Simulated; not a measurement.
**C₂H₆BF₂N: a spread of methods and bases**

Aim: run C₂H₆BF₂N under a spread of inputs, and see what each costs and gives.

Program: an electronic-structure code, Gaussian basis. Level of theory: the settings change from run to run. These are calculated values, not measurements.

## 1. The molecule

The structure was relaxed beforehand with PBE0-D4 in a triple-zeta def2 set.

SMILES `CN(C)B(F)F`, 12 atoms, charge 0, spin multiplicity 1.

Atoms are counted from 1 here; the program's logs count them from 0.

Bond lengths: C1–N2 1.443 Å, C1–H7 1.096 Å, C1–H8 1.089 Å, C1–H9 1.096 Å, N2–C3 1.443 Å, N2–B4 1.392 Å, C3–H10 1.089 Å, C3–H11 1.096 Å, C3–H12 1.096 Å, B4–F5 1.333 Å, B4–F6 1.333 Å. Angles: N2–C1–H7 110.8°, N2–C1–H8 110.3°, N2–C1–H9 110.8°, H7–C1–H8 108.5°, H7–C1–H9 107.8°, H8–C1–H9 108.5°, C1–N2–C3 114.7°, C1–N2–B4 122.6°, C3–N2–B4 122.6°, N2–C3–H10 110.3°, N2–C3–H11 110.8°, N2–C3–H12 110.8°, H10–C3–H11 108.5°, H10–C3–H12 108.5°, H11–C3–H12 107.8°, N2–B4–F5 121.6°, N2–B4–F6 121.6°, F5–B4–F6 116.8°.

## 2. B97M-V/aug-pcseg-2

Options: atoms shaken by 0.08 Å, a grid of angular degree 23, finite nuclei.

The input, in.yaml:

```yaml
crystal:
  periodic: [false, false, false]
  atoms:
    - {symbol: C, position_ang: [-0.571101, -0.771246, -0.880891]}
    - {symbol: N, position_ang: [0.088678, 0.150968, -0.024243]}
    - {symbol: C, position_ang: [1.068629, -0.240016, 0.985241]}
    - {symbol: B, position_ang: [-0.585836, 1.520942, 0.153877]}
    - {symbol: F, position_ang: [0.131694, 2.320583, 0.801365]}
    - {symbol: F, position_ang: [-1.463636, 1.890905, -0.910821]}
    - {symbol: H, position_ang: [0.090655, -1.158991, -1.465234]}
    - {symbol: H, position_ang: [-1.572524, -0.405842, -1.310692]}
    - {symbol: H, position_ang: [-1.106294, -1.582146, -0.178521]}
    - {symbol: H, position_ang: [1.497019, 0.578641, 1.366682]}
    - {symbol: H, position_ang: [1.804928, -0.586708, 0.195538]}
    - {symbol: H, position_ang: [0.920967, -0.982085, 1.377852]}
basis:
  gaussian: {orbitals: aug-pcseg-2, final_grid: {core_spheres: 8, valence_spheres: 7, degree: 23}, nuclear_model: gaussian}
hamiltonian: {xc: {name: B97M-V}}
```

Run with:

```
$ dft run in.yaml --threads 4 --pin off --events-out ev --progress --plain --max-ram 10444MiB
```

Log:

```text
Functional definition: B97M-V
  name "B97M-V"
  cite "Mardirossian & Head-Gordon, J. Chem. Phys. 142, 074111 (2015) doi:10.1063/1.4907719"
  cite "Becke, J. Chem. Phys. 107, 8554 (1997) doi:10.1063/1.475007"
  cite "Vydrov & Van Voorhis, J. Chem. Phys. 133, 244103 (2010) doi:10.1063/1.3521275"
  # Of w^i u^j: cxij and so on, Table III.
  parameter cx00 = 1.000
  parameter cx01 = 1.308
  parameter cx02 = 1.901
  parameter cx10 = 0.416
  parameter cx11 = 3.070
  parameter css00 = 1.000
  parameter css02 = -1.855
  parameter css10 = -5.668
  parameter css32 = -20.497
  parameter css42 = -20.364
  parameter cos00 = 1.000
  parameter cos01 = 1.573
  parameter cos03 = -6.298
  parameter cos10 = 2.535
  parameter cos32 = -6.427
  parameter b = 6.0
  parameter c = 0.01
  gx(w, u) = cx00 + cx01*u + cx02*u^2 + (cx10 + cx11*u)*w
  gss(w, u) = css00 + css02*u^2 + css10*w + (css32*w^3 + css42*w^4)*u^2
  gos(w, u) = cos00 + cos01*u + cos03*u^3 + cos10*w + cos32*w^3*u^2
  exchange = spin_sum(e_x_unif_s*gx(b97_w, b97_u_x))
  correlation = spin_sum(e_c_pw_mod_same_spin*gss(b97_w, b97_u_same))
      + integral(e_c_pw_mod_opposite_spin*gos(b97_w_opposite, b97_u_opposite)) + vv10(b, c)
1548 factors; their error is unknown
mean field evaluation 1: about -9760.3194 eV, gradient 8.0e1 eV
mean field evaluation 2: about -9724.2651 eV, gradient 1.4e2 eV
mean field evaluation 4: about -9774.0513 eV, gradient 8.0e0 eV
mean field evaluation 8: about -9774.1669 eV, gradient 1.3e-1 eV
mean field evaluation 16: about -9774.1015 eV, gradient 7.4e-4 eV
mean field -9774.10150538 eV, -359.1916051989 hartree, gradient 3.2e-5 eV, S^2 0.000000; 0 other end points of the search recorded, 0 dependent functions left out
reference -9774.10161573 eV, -359.1916092540 hartree; 24, 24 occupied and 390, 390 virtual orbitals, 1548 factors
Total energy: -9774.10161573 eV, -359.1916092540 hartree
```

Run time: 11 s. Hardware: 4 threads of Arm Neoverse V1, shared host; peak memory 0.8 GiB.

## 3. r2SCANh/6-31G

Set apart from the defaults: atoms shaken by 0.03 Å.

The input, in.yaml:

```yaml
crystal:
  periodic: [false, false, false]
  atoms:
    - {symbol: C, position_ang: [-0.630320, -0.898653, -0.795000]}
    - {symbol: N, position_ang: [-0.102256, 0.095722, -0.027267]}
    - {symbol: C, position_ang: [1.046301, -0.333385, 0.760086]}
    - {symbol: B, position_ang: [-0.488505, 1.484576, 0.005434]}
    - {symbol: F, position_ang: [0.087381, 2.438225, 0.768518]}
    - {symbol: F, position_ang: [-1.513674, 1.845464, -0.708445]}
    - {symbol: H, position_ang: [0.041770, -1.301617, -1.467445]}
    - {symbol: H, position_ang: [-1.498179, -0.450517, -1.338602]}
    - {symbol: H, position_ang: [-1.038230, -1.652778, -0.201114]}
    - {symbol: H, position_ang: [1.499433, 0.520691, 1.406163]}
    - {symbol: H, position_ang: [1.882181, -0.695335, 0.198372]}
    - {symbol: H, position_ang: [0.701839, -1.072721, 1.487432]}
basis:
  gaussian: {orbitals: 6-31G}
hamiltonian: {xc: {name: r2SCANh}}
output: {forces: true}
```

The command is unchanged.

Log:

```text
Functional definition: r2SCANh
  name "r2SCANh"
  cite "Bursch, Neugebauer, Ehlert & Grimme, J. Chem. Phys. 156, 134105 (2022) doi:10.1063/5.0086040"
  cite "Furness, Kaplan, Ning, Perdew & Sun, J. Phys. Chem. Lett. 11, 8208 (2020) doi:10.1021/acs.jpclett.0c02405"
  cite "Furness, Kaplan, Ning, Perdew & Sun, J. Phys. Chem. Lett. 11, 9248 (2020) doi:10.1021/acs.jpclett.0c03077"
  parent r2scan
  parameter a = 0.1
  parameter k0 = 0.174
  parameter k1 = 0.065
  parameter a1 = 4.9479
  exchange = (1 - a)*r2scan_x(k0 = k0, k1 = k1, a1 = a1) + a*exact_x
  correlation = r2scan_c
855 factors; integrals over basis functions are off by at most 1.8e-4 eV
mean field evaluation 1: about -9761.0702 eV, gradient 5.6e1 eV
mean field evaluation 2: about -9754.6722 eV, gradient 7.7e1 eV
mean field evaluation 4: about -9767.5155 eV, gradient 3.0e0 eV
mean field evaluation 8: about -9767.6360 eV, gradient 1.6e-1 eV
mean field evaluation 16: about -9767.6360 eV, gradient 2.1e-5 eV
mean field -9767.63602699 eV, -358.9540032506 hartree, gradient 2.0e-5 eV, S^2 0.000000; 0 other end points of the search recorded, 0 dependent functions left out
the calculation of the forces begins
reference -9767.63603317 eV, -358.9540034776 hartree; 24, 24 occupied and 42, 42 virtual orbitals, 855 factors
Total energy: -9767.63603317 eV, -358.9540034776 hartree
Atom 0 at    -0.630320    -0.898653    -0.795000 Å, force    -3.888616     0.764690    -1.909616 eV/Å
Atom 1 at    -0.102256     0.095722    -0.027267 Å, force     2.699749     4.679611     2.573381 eV/Å
Atom 2 at     1.046301    -0.333385     0.760086 Å, force     0.404944     1.926503     2.566960 eV/Å
Atom 3 at    -0.488505     1.484576     0.005434 Å, force     1.804648    -3.196901     0.869471 eV/Å
Atom 4 at     0.087381     2.438225     0.768518 Å, force     0.638905     0.254620     0.519803 eV/Å
Atom 5 at    -1.513674     1.845464    -0.708445 Å, force    -2.691656     1.124681    -1.930665 eV/Å
Atom 6 at     0.041770    -1.301617    -1.467445 Å, force     1.595104    -1.011253    -1.730559 eV/Å
Atom 7 at    -1.498179    -0.450517    -1.338602 Å, force     0.599186    -0.624685    -0.048662 eV/Å
Atom 8 at    -1.038230    -1.652778    -0.201114 Å, force    -0.694573    -1.807190     1.129664 eV/Å
Atom 9 at     1.499433     0.520691     1.406163 Å, force    -1.064542    -1.140674    -1.188475 eV/Å
Atom 10 at     1.882181    -0.695335     0.198372 Å, force     0.370217    -0.577321    -0.825032 eV/Å
Atom 11 at     0.701839    -1.072721     1.487432 Å, force     0.226634    -0.392081    -0.026269 eV/Å
Dipole moment:     0.213922    -0.555238    -0.017700 e Å
```

Wall time 2.2 s (4 threads of Arm Neoverse V1, shared host).

Largest force 5.984 eV/Å, dipole 2.86 D.

## 4. PBE0/6-31G*

Set apart from the defaults: multiplicity 3, D3(BJ) with three-body dispersion.

The input, in.yaml:

```yaml
crystal:
  periodic: [false, false, false]
  atoms:
    - {symbol: C, position_ang: [-0.660004, -0.879709, -0.803097]}
    - {symbol: N, position_ang: [-0.045030, 0.146605, 0.003790]}
    - {symbol: C, position_ang: [1.070789, -0.301012, 0.802017]}
    - {symbol: B, position_ang: [-0.492855, 1.465015, 0.011348]}
    - {symbol: F, position_ang: [0.091503, 2.396705, 0.765269]}
    - {symbol: F, position_ang: [-1.526357, 1.855763, -0.735050]}
    - {symbol: H, position_ang: [0.063966, -1.310434, -1.504348]}
    - {symbol: H, position_ang: [-1.489036, -0.464805, -1.373582]}
    - {symbol: H, position_ang: [-1.042042, -1.692876, -0.175232]}
    - {symbol: H, position_ang: [1.478086, 0.527258, 1.379051]}
    - {symbol: H, position_ang: [1.866447, -0.707259, 0.166948]}
    - {symbol: H, position_ang: [0.761533, -1.090351, 1.496786]}
basis:
  gaussian: {orbitals: "6-31G*"}
magnetization: {spin_polarized: true, initial_magnetization: 2}
hamiltonian: {xc: {name: PBE0}, dispersion: d3bjatm}
output: {forces: true}
```

Same command.

Log:

```text
Functional definition: PBE0
  name "PBE0"
  cite "Adamo & Barone, J. Chem. Phys. 110, 6158 (1999) doi:10.1063/1.478522"
  cite "Perdew, Burke & Ernzerhof, Phys. Rev. Lett. 77, 3865 (1996) doi:10.1103/PhysRevLett.77.3865"
  parent pbe
  parameter a = 0.25
  parameter kappa = 0.804
  parameter beta = 0.06672455060314922
  exchange = (1 - a)*pbe_x(kappa = kappa, mu = beta*pi^2/3) + a*exact_x
  correlation = pbe_c(beta = beta)
1008 factors; integrals over basis functions are off by at most 7.3e-4 eV
mean field evaluation 1: about -9754.2135 eV, gradient 3.1e1 eV
mean field evaluation 2: about -9750.5025 eV, gradient 4.1e1 eV
mean field evaluation 4: about -9757.9942 eV, gradient 3.6e0 eV
mean field evaluation 8: about -9758.4094 eV, gradient 9.6e-1 eV
mean field evaluation 16: about -9758.4143 eV, gradient 3.4e-3 eV
mean field evaluation 32: about -9758.4143 eV, gradient 2.9e-5 eV
mean field -9758.41433542 eV, -358.6151123357 hartree, gradient 1.3e-6 eV, S^2 2.006354; 3 other end points of the search recorded, 0 dependent functions left out
the calculation of the forces begins
reference -9758.41435333 eV, -358.6151129940 hartree; 25, 23 occupied and 77, 79 virtual orbitals, 1008 factors
Total energy: -9758.59814589 eV, -358.6218672462 hartree
Atom 0 at    -0.660004    -0.879709    -0.803097 Å, force    -0.078029     0.705405     0.136006 eV/Å
Atom 1 at    -0.045030     0.146605     0.003790 Å, force     2.647421    -7.792675    -0.045199 eV/Å
Atom 2 at     1.070789    -0.301012     0.802017 Å, force    -0.367026     0.608718    -0.129960 eV/Å
Atom 3 at    -0.492855     1.465015     0.011348 Å, force    -1.789355     5.264813     0.031250 eV/Å
Atom 4 at     0.091503     2.396705     0.765269 Å, force     1.748240     1.356532     1.843152 eV/Å
Atom 5 at    -1.526357     1.855763    -0.735050 Å, force    -2.218730     0.030134    -1.835704 eV/Å
Atom 6 at     0.063966    -1.310434    -1.504348 Å, force     0.269314    -0.060150    -0.028167 eV/Å
Atom 7 at    -1.489036    -0.464805    -1.373582 Å, force     0.006361     0.208592     0.065776 eV/Å
Atom 8 at    -1.042042    -1.692876    -0.175232 Å, force     0.048497    -0.136154     0.237489 eV/Å
Atom 9 at     1.478086     0.527258     1.379051 Å, force    -0.132480     0.162181    -0.063402 eV/Å
Atom 10 at     1.866447    -0.707259     0.166948 Å, force     0.043334    -0.135367    -0.238310 eV/Å
Atom 11 at     0.761533    -1.090351     1.496786 Å, force    -0.177548    -0.212030     0.027072 eV/Å
Dipole moment:     0.472154    -1.389820    -0.008045 e Å
```

Wall time 7 s (4 threads of Arm Neoverse V1, shared host).

Largest force 8.230 eV/Å, dipole 7.05 D, ⟨S²⟩ 2.006.

## 5. RPA/def2-TZVP

Options: atoms shaken by 0.15 Å, finite nuclei, correlated electrons set to outside_noble_gas, the search for lower states set to full.

The input, in.yaml:

```yaml
crystal:
  periodic: [false, false, false]
  atoms:
    - {symbol: C, position_ang: [-0.768532, -0.877917, -0.616798]}
    - {symbol: N, position_ang: [0.160065, -0.166437, -0.071561]}
    - {symbol: C, position_ang: [1.035500, -0.296730, 0.946470]}
    - {symbol: B, position_ang: [-0.703493, 1.434466, -0.134778]}
    - {symbol: F, position_ang: [-0.211104, 2.511511, 0.709568]}
    - {symbol: F, position_ang: [-1.583603, 1.871379, -0.663053]}
    - {symbol: H, position_ang: [0.146202, -1.474777, -1.643606]}
    - {symbol: H, position_ang: [-1.632935, -0.251763, -1.346543]}
    - {symbol: H, position_ang: [-1.059670, -1.781626, -0.464786]}
    - {symbol: H, position_ang: [1.590274, 0.439112, 1.777974]}
    - {symbol: H, position_ang: [2.017731, -0.671772, 0.277856]}
    - {symbol: H, position_ang: [0.528999, -1.340867, 1.406669]}
basis:
  gaussian: {orbitals: def2-TZVP, nuclear_model: gaussian}
hamiltonian: {xc: {name: r2SCAN}}
correlation: {method: rpa, electrons: outside_noble_gas}
scf: {lower_state_search: full}
```

Same command.

Log:

```text
Functional definition: r2SCAN
  name "r2SCAN"
  cite "Furness, Kaplan, Ning, Perdew & Sun, J. Phys. Chem. Lett. 11, 8208 (2020) doi:10.1021/acs.jpclett.0c02405"
  cite "Furness, Kaplan, Ning, Perdew & Sun, J. Phys. Chem. Lett. 11, 9248 (2020) doi:10.1021/acs.jpclett.0c03077"
  parent r2scan
  parameter k0 = 0.174
  parameter k1 = 0.065
  parameter a1 = 4.9479
  exchange = r2scan_x(k0 = k0, k1 = k1, a1 = a1)
  correlation = r2scan_c
1517 factors; integrals over basis functions are off by at most 1.0e-3 eV
mean field evaluation 1: about -9751.3444 eV, gradient 8.4e1 eV
mean field evaluation 2: about -9751.3413 eV, gradient 8.4e1 eV
mean field evaluation 4: about -9762.8236 eV, gradient 4.1e1 eV
mean field evaluation 8: about -9766.1748 eV, gradient 5.2e-1 eV
mean field evaluation 16: about -9766.1728 eV, gradient 1.9e-3 eV
mean field -9766.17276198 eV, -358.9002292531 hartree, gradient 9.2e-6 eV, S^2 0.000000; 0 other end points of the search recorded, 0 dependent functions left out
6 core orbitals not correlated: weight in the atoms' cores, before any rotation towards them, 1.000 or more for the frozen orbitals, at most 0.000 for the correlated occupied ones
reference -9717.94034350 eV, -357.1277205673 hartree; 18, 18 occupied and 198, 198 virtual orbitals, 1517 factors
Total energy: -9765.46046913 eV, -358.8740529736 hartree
```

It took 9 s on 4 threads of Arm Neoverse V1, shared host; peak memory 0.58 GiB.

## 6. B2PLYP/def2-mTZVPP

Set apart from the defaults: coordinates scaled by 1.25, high accuracy.

The input, in.yaml:

```yaml
crystal:
  periodic: [false, false, false]
  atoms:
    - {symbol: C, position_ang: [-0.825005, -1.099636, -1.003872]}
    - {symbol: N, position_ang: [-0.056288, 0.183256, 0.004737]}
    - {symbol: C, position_ang: [1.338486, -0.376265, 1.002522]}
    - {symbol: B, position_ang: [-0.616069, 1.831268, 0.014185]}
    - {symbol: F, position_ang: [0.114378, 2.995882, 0.956586]}
    - {symbol: F, position_ang: [-1.907946, 2.319703, -0.918812]}
    - {symbol: H, position_ang: [0.079958, -1.638043, -1.880435]}
    - {symbol: H, position_ang: [-1.861295, -0.581006, -1.716977]}
    - {symbol: H, position_ang: [-1.302552, -2.116096, -0.219040]}
    - {symbol: H, position_ang: [1.847608, 0.659073, 1.723814]}
    - {symbol: H, position_ang: [2.333059, -0.884073, 0.208684]}
    - {symbol: H, position_ang: [0.951916, -1.362939, 1.870983]}
basis:
  gaussian: {orbitals: def2-mTZVPP}
hamiltonian: {xc: {name: B2PLYP}}
accuracy: high
output: {forces: true}
```

Launched as before.

Log:

```text
Functional definition: B2PLYP
  name "B2PLYP"
  cite "Grimme, J. Chem. Phys. 124, 034108 (2006) doi:10.1063/1.2148954"
  cite "Becke, Phys. Rev. A 38, 3098 (1988) doi:10.1103/PhysRevA.38.3098"
  cite "Lee, Yang & Parr, Phys. Rev. B 37, 785 (1988) doi:10.1103/PhysRevB.37.785"
  parameter a = 0.53
  parameter c = 0.27
  exchange = (1 - a)*b88_x + a*exact_x
  correlation = (1 - c)*lyp_c + c*(mp2_os + mp2_ss)
3454 factors; integrals over basis functions are off by at most 2.1e-8 eV
mean field evaluation 1: about -9744.7869 eV, gradient 5.3e1 eV
mean field evaluation 2: about -9744.8152 eV, gradient 5.3e1 eV
mean field evaluation 4: about -9750.2347 eV, gradient 7.3e0 eV
mean field evaluation 8: about -9750.3524 eV, gradient 8.7e-1 eV
mean field evaluation 16: about -9750.3546 eV, gradient 1.1e-4 eV
mean field -9750.35457628 eV, -358.3189216504 hartree, gradient 3.4e-8 eV, S^2 0.000000; 0 other end points of the search recorded, 0 dependent functions left out
6 core orbitals not correlated: weight in the atoms' cores, before any rotation towards them, 1.000 or more for the frozen orbitals, at most 0.000 for the correlated occupied ones
reference -9750.35460662 eV, -358.3189227655 hartree; 18, 18 occupied and 135, 135 virtual orbitals, 3454 factors
second order -36.54872362 eV of doubles, -0.00000000 eV of singles
the calculation of the forces begins
Total energy: -9760.22276200 eV, -358.6815707868 hartree
Atom 0 at    -0.825005    -1.099636    -1.003872 Å, force    -0.534351    -0.703956    -0.647951 eV/Å
Atom 1 at    -0.056288     0.183256     0.004737 Å, force    -0.566380     1.668476     0.009196 eV/Å
Atom 2 at     1.338486    -0.376265     1.002522 Å, force     0.855600    -0.239232     0.641545 eV/Å
Atom 3 at    -0.616069     1.831268     0.014185 Å, force     0.244259    -0.717782    -0.004633 eV/Å
Atom 4 at     0.114378     2.995882     0.956586 Å, force    -2.708985    -4.300361    -3.489513 eV/Å
Atom 5 at    -1.907946     2.319703    -0.918812 Å, force     4.779575    -1.796496     3.454940 eV/Å
Atom 6 at     0.079958    -1.638043    -1.880435 Å, force    -2.879247     2.060377     3.125074 eV/Å
Atom 7 at    -1.861295    -0.581006    -1.716977 Å, force     3.671878    -1.480593     2.629539 eV/Å
Atom 8 at    -1.302552    -2.116096    -0.219040 Å, force     1.740923     3.658001    -2.426861 eV/Å
Atom 9 at     1.847608     0.659073     1.723814 Å, force    -2.021774    -3.384270    -2.654895 eV/Å
Atom 10 at     2.333059    -0.884073     0.208684 Å, force    -3.598423     1.817784     2.459377 eV/Å
Atom 11 at     0.951916    -1.362939     1.870983 Å, force     1.016926     3.418051    -3.095818 eV/Å
Dipole moment:     0.332341    -0.978274    -0.005660 e Å
```

Run time: 26 s. Hardware: 4 threads of Arm Neoverse V1, shared host; peak memory 0.88 GiB.

Largest force 6.165 eV/Å, dipole 4.96 D.

## 7. wB97/def2-mTZVP

Set apart from the defaults: high accuracy.

The input, in.yaml:

```yaml
crystal:
  periodic: [false, false, false]
  atoms:
    - {symbol: C, position_ang: [-0.660004, -0.879709, -0.803097]}
    - {symbol: N, position_ang: [-0.045030, 0.146605, 0.003790]}
    - {symbol: C, position_ang: [1.070789, -0.301012, 0.802017]}
    - {symbol: B, position_ang: [-0.492855, 1.465015, 0.011348]}
    - {symbol: F, position_ang: [0.091503, 2.396705, 0.765269]}
    - {symbol: F, position_ang: [-1.526357, 1.855763, -0.735050]}
    - {symbol: H, position_ang: [0.063966, -1.310434, -1.504348]}
    - {symbol: H, position_ang: [-1.489036, -0.464805, -1.373582]}
    - {symbol: H, position_ang: [-1.042042, -1.692876, -0.175232]}
    - {symbol: H, position_ang: [1.478086, 0.527258, 1.379051]}
    - {symbol: H, position_ang: [1.866447, -0.707259, 0.166948]}
    - {symbol: H, position_ang: [0.761533, -1.090351, 1.496786]}
basis:
  gaussian: {orbitals: def2-mTZVP}
hamiltonian: {xc: {name: wB97}}
accuracy: high
```

Same command.

Log:

```text
Functional definition: wB97
  name "wB97"
  cite "Chai & Head-Gordon, J. Chem. Phys. 128, 084106 (2008) doi:10.1063/1.2834918"
  cite "Becke, J. Chem. Phys. 107, 8554 (1997) doi:10.1063/1.475007"
  parameter omega = 0.4/bohr
  parameter cx1 = 1.13116
  parameter cx2 = -2.74915
  parameter cx3 = 12.0900
  parameter cx4 = -5.71642
  parameter css1 = -2.55352
  parameter css2 = 11.8926
  parameter css3 = -26.9452
  parameter css4 = 17.0927
  parameter cos1 = 3.99051
  parameter cos2 = -17.0066
  parameter cos3 = 1.07292
  parameter cos4 = 8.88211
  # The coefficients of nought are those of the uniform gas.
  exchange = spin_sum(e_x_unif_sr(omega)*poly(b97_u_x, 1, cx1, cx2, cx3, cx4)) + exact_x_lr(omega)
  correlation = spin_sum(e_c_pw_same_spin*poly(b97_u_same, 1, css1, css2, css3, css4))
      + integral(e_c_pw_opposite_spin*poly(b97_u_opposite, 1, cos1, cos2, cos3, cos4))
2805 factors; integrals over basis functions are off by at most 1.1e-8 eV
695 factors; integrals over basis functions are off by at most 1.9e-9 eV
mean field evaluation 1: about -9773.5227 eV, gradient 5.2e1 eV
mean field evaluation 2: about -9775.3056 eV, gradient 4.5e1 eV
mean field evaluation 4: about -9778.2596 eV, gradient 1.5e0 eV
mean field evaluation 8: about -9778.2566 eV, gradient 1.4e-1 eV
mean field evaluation 16: about -9778.2566 eV, gradient 1.9e-5 eV
mean field -9778.25664004 eV, -359.3443035811 hartree, gradient 3.1e-8 eV, S^2 0.000000; 0 other end points of the search recorded, 0 dependent functions left out
reference -9778.25663882 eV, -359.3443035361 hartree; 24, 24 occupied and 108, 108 virtual orbitals, 2805 factors
Total energy: -9778.25663882 eV, -359.3443035361 hartree
```

Run time: 15 s. Hardware: 4 threads of Arm Neoverse V1, shared host; peak memory 0.78 GiB.

[end of part 1 of 2]
